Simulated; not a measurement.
Crystal: Cu3O2.

```
Cu O
1.0
    -2.02298    2.02298    3.67362
     2.02298   -2.02298    3.67362
     2.02298    2.02298   -3.67362
Cu O
3 2
Direct
  0.00000 0.00000 0.00000
  0.75000 0.25000 0.50000
  0.25000 0.75000 0.50000
  0.50000 0.00000 0.50000
  0.00000 0.50000 0.50000
```

The cell comes from a database or a generator and needn't be the stable form of this composition.

- Program: an electronic-structure code
- Task: single point
- Functional: PBE
- Potentials or basis: built-in PAW
- Cutoff: 420 eV (not typed: the program's choice for these potentials)
- k mesh: 9 × 9 × 9
- Occupations: fermi-dirac, width 0.05 eV
- Spin: no spin polarisation

On this cell: pressure 0.7 GPa; largest force under 0.003 eV/Å; band gap on the k mesh none (metal or under the smearing width).

The same run follows on a disturbed copy (atoms moved at random, drawn with an rms of 0.05 Å):

```
Cu O
1.0
    -2.02298    2.02298    3.67362
     2.02298   -2.02298    3.67362
     2.02298    2.02298   -3.67362
Cu O
3 2
Direct
  0.00865 0.01412 0.02382
  0.73048 0.24780 0.48821
  0.26341 0.75718 0.50910
  0.50493 0.99627 0.50101
  0.00846 0.50308 0.50020
```

**Question.** What changes?

**Answer.** The energy (extrapolated to zero smearing) moves by +16.7 meV/atom; pressure 1.5 GPa; largest force 1.302 eV/Å; band gap on the k mesh none (metal or under the smearing width).

Forces on the atoms (eV/Å):
```
Cu  -0.595 -0.243  0.020
Cu   0.021  0.193  1.287
Cu   0.033 -0.046 -0.670
O    0.048  0.108  0.028
O    0.493 -0.012 -0.665
```

Stress tensor (GPa, compression positive):
```
 0.68 -0.08  0.11
-0.08  2.09  0.16
 0.11  0.16  1.79
```

Caveats: an odd number of electrons without spin polarisation forces a metal; a magnetic or distorted state may lie lower; the run has no spin polarisation; semilocal functionals often make such compounds metallic where correlation or magnetic order opens a gap, which also shifts bond lengths.

Time and hardware: of two timed runs behind this (PBE single point; inputs of 5 atoms), the shorter took 7.3 s of wall time and the longer 45 s, on 2 threads of Arm Neoverse V1. Launch command: `dft run input.yaml --threads 2 --pin off --max-ram 5120MiB --backend cpu --events-out ev --progress --plain --runs-dir out`. The hosts were shared, and the program was a development build.
